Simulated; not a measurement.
# CoSi2 (Fm-3m): relaxations under a series of pressures in Python

How does CoSi2 (Fm-3m) give way under pressure? A script is to give relaxations under a series of pressures; the system is CoSi2 (Fm-3m).

The COD entry's cell or inner coordinates are ideal or old and differ from later refinements, so a difference from it is no clean test against experiment.

All numbers are computed with the Python package of the program. Level of theory: DFT PBE, plane waves, PAW.

## (1) The system

The structure is cubic, space group Fm-3m (No. 225). Conventional cell: a = 5.356 Å, b = 5.356 Å, c = 5.356 Å, α = 90.00°, β = 90.00°, γ = 90.00°. Around Co (site symmetry m-3m) lie 8 Si at 2.32 Å. Si (site symmetry -43m) is surrounded by 4 Co at 2.32 Å.

No structure file is read: the coordinates are typed or built in the script.

## (2) The script

File compress_cosi2.py:

```python
"""Cell of CoSi2 under pressure."""

import argparse
import warnings

import dft
from ase import Atoms
import numpy as np

parser = argparse.ArgumentParser(description="Cell of CoSi2 under pressure.")
parser.add_argument("--xc", required=True, help="exchange-correlation functional")
parser.add_argument("--kmesh", type=int, nargs=3, default=[11, 11, 11], help="k-point sampling")
args = parser.parse_args()

def edges_and_angles(cell):
    cell = np.asarray(cell)
    a, b, c = np.linalg.norm(cell, axis=1)
    cosines = cell[1] @ cell[2] / (b * c), cell[0] @ cell[2] / (a * c), cell[0] @ cell[1] / (a * b)
    return (a, b, c, *np.degrees(np.arccos(cosines)))


def main() -> None:
    warnings.simplefilter("ignore", dft.DeckWarning)

    atoms = Atoms(
        ["Co", "Si", "Si"],
        scaled_positions=[
            (0.0, 0.0, 0.0),
            (0.25, 0.25, 0.25),
            (0.75, 0.75, 0.75),
        ],
        cell=[
            (0.0, 2.678, 2.678),
            (2.678, 0.0, 2.678),
            (2.678, 2.678, 0.0),
        ],
        pbc=True,
    )
    atoms.set_initial_magnetic_moments([1.8, 0.0, 0.0])
    xtal = dft.Crystal.from_ase(atoms)

    model = (
        xtal.calculation()
        .functional(args.xc)
        .basis(31 * dft.Ry)
        .kpoints(mesh=args.kmesh)
        .occupations(dft.OccupationsMethod.FERMI_DIRAC)  # smearing steadies the SCF of a metal
        .spin(dft.SpinTreatment.COLLINEAR)  # two spin channels
    )

    # H = F + PV, with 1 GPa A^3 = 1/160.21766 eV
    rows = []
    for pressure in [-2, 0, 2, 5, 10]:
        out = model.relax(cell=True, pressure=pressure, force_tolerance=0.005, max_steps=40).run(threads=1, pin="off")
        cell = out.lattice.cell_ang
        n_atoms = len(out.lattice.sites)
        volume = abs(np.linalg.det(cell)) / n_atoms
        enthalpy = out.report["free_energy_ev"] / n_atoms + pressure * volume / 160.21766
        rows.append((pressure, volume, enthalpy, *edges_and_angles(cell)))
        print(f"{pressure} GPa done: {volume:.4f} A^3/atom")

    print(" P (GPa)  V (A^3/atom)  H (eV/atom)     a       b       c")
    for row in rows:
        print("{:8.1f} {:12.4f} {:14.5f} {:7.4f} {:7.4f} {:7.4f}".format(*row[:6]))
    p, v = np.array([row[0] for row in rows], float), np.array([row[1] for row in rows])
    print("mean bulk modulus between rows (GPa):", np.round(-np.diff(p) / np.diff(np.log(v)), 1))


if __name__ == "__main__":
    main()
```

## (3) The run

Started as:

```bash
$ python compress_cosi2.py --xc pbe
```

What it wrote:

```text
RunWarning: the starting moments were not kept: the SCF closed with an absolute magnetisation of 2.5e-7 μB, where they sum to 1.8 μB in size (1 site). That is at most 0.1 of that sum. Measured as dr2_m measures the in/out step, that magnetisation stands 8.3e-14 eV from none, at or under the dr2_threshold of 1.0e-7 eV: it is no larger than a step whose dr2_m would equal this threshold. The system [...]
-2 GPa done: 12.9810 A^3/atom
0 GPa done: 12.8351 A^3/atom
2 GPa done: 12.6956 A^3/atom
5 GPa done: 12.5021 A^3/atom
10 GPa done: 12.2113 A^3/atom
 P (GPa)  V (A^3/atom)  H (eV/atom)     a       b       c
    -2.0      12.9810    -2133.22570  3.8047  3.8047  3.8047
     0.0      12.8351    -2133.06456  3.7903  3.7903  3.7903
     2.0      12.6956    -2132.90522  3.7766  3.7766  3.7766
     5.0      12.5021    -2132.66934  3.7573  3.7573  3.7573
    10.0      12.2113    -2132.28385  3.7279  3.7279  3.7279
mean bulk modulus between rows (GPa): [176.9 183.1 195.3 212.4]
```

(Warnings from the package without file and line, shortened, repeats left out.)

Run time: 1.9 min. Hardware: 1 thread of Arm Neoverse V2, shared host; peak memory 0.46 GiB.

## (4) The runs side by side

One row for each of the 5 runs:

```csv
run,pressure asked (GPa),energy from run 2 (meV/atom),final volume (Å³/atom),pressure (GPa),SCF cycles in all,CPU time (s)
1,-2,0.90,12.98,-1.97,41,22
2,0,0.00,12.84,0.00,36,20
3,2,0.86,12.70,2.00,37,21
4,5,5.06,12.50,4.99,48,26
5,10,18.54,12.21,9.97,50,26
```

Energies are free energies F = E - TS of the smeared occupations. 

## (5) Path of the relaxation of run 1

The steps of the relaxation:

```
step  E - E(step 1) (eV/cell)  largest force component (eV/Å)  pressure (GPa)  volume (Å³)
   1                   0.0000                          0.0000            0.44        38.41
   2                   0.0006                          0.0000           -0.95        38.71
   3                   0.0028                          0.0000           -1.97        38.94
   4                   0.0026                          0.0000           -1.97        38.94
```

Step 1 is the start. Step 4 repeats the geometry before it on a plane-wave basis chosen anew for that cell, so its energy need not be comparable with the rows above.

Lengths and angles in the start's conventional setting:

«Before» is this run's own start.

|  | before | after | change |
| --- | --- | --- | --- |
| a (Å) | 5.356 | 5.381 | +0.5 % |
| b (Å) | 5.356 | 5.381 | +0.5 % |
| c (Å) | 5.356 | 5.381 | +0.5 % |
| volume (Å³/atom) | 12.80 | 12.98 | +1.4 % |
| shortest distance (Å) | 2.319 | 2.330 | +0.5 % |
| space group (0.01 Å) | Fm-3m | Fm-3m | same |

Forces and stress were held to the start's 48 operations: a distortion of lower symmetry was not tested.

Under a set pressure the enthalpy E + pV is minimised, so E itself may rise.

## (6) Path of the relaxation of run 5

Relaxation path:

```
step  E - E(step 1) (eV/cell)  largest force component (eV/Å)  pressure (GPa)  volume (Å³)
   1                   0.0000                          0.0000            0.44        38.41
   2                   0.0239                          0.0000            6.43        37.25
   3                   0.0581                          0.0000           10.30        36.58
   4                   0.0549                          0.0000            9.99        36.63
   5                   0.0555                          0.0000            9.97        36.63
```

Step 1 is the start. Step 5 repeats the geometry before it on a plane-wave basis chosen anew for that cell, so its energy need not be comparable with the rows above.

Lengths and angles in the start's conventional setting:

«Before» is this run's own start.

|  | before | after | change |
| --- | --- | --- | --- |
| a (Å) | 5.356 | 5.272 | -1.6 % |
| b (Å) | 5.356 | 5.272 | -1.6 % |
| c (Å) | 5.356 | 5.272 | -1.6 % |
| volume (Å³/atom) | 12.80 | 12.21 | -4.6 % |
| shortest distance (Å) | 2.319 | 2.283 | -1.6 % |
| space group (0.01 Å) | Fm-3m | Fm-3m | same |

The run keeps the 48 symmetry operations of the start, so it could not have lowered the symmetry.

Under a set pressure the enthalpy E + pV is minimised, so E itself may rise.

## (7) What came out

```
                                   quantity               value
bulk modulus between neighbouring pressures  176.9 to 212.4 GPa
                              runs compared                   5
                            range of energy      18.54 meV/atom
```

In words: The crystal stiffens as it is compressed. The volume falls from 12.98 Å³ an atom at -2 GPa to 12.21 at 10 GPa, by 5.9 %. Between -2 and 0 GPa, -V dP/dV is about 177 GPa, a mean over that step. In run 1, the volume grew by 1.4 % over 2 moves under the -2 GPa asked, and the space group stayed Fm-3m. In run 5, the volume shrank by 4.6 % over 3 moves under the 10 GPa asked, and the space group stayed Fm-3m. The SCF didn't keep the moments it started from (some shrank, vanished or turned); what is printed is the state reached. At a fixed pressure a relaxation lowers the enthalpy F + PV, while F alone can rise. Of the deposited cell: the entry's cell lengths or inner coordinates differ somewhat from later room-temperature determinations. Symmetry holds the cell in this phase, so another phase that may be stable under pressure is not reached. 
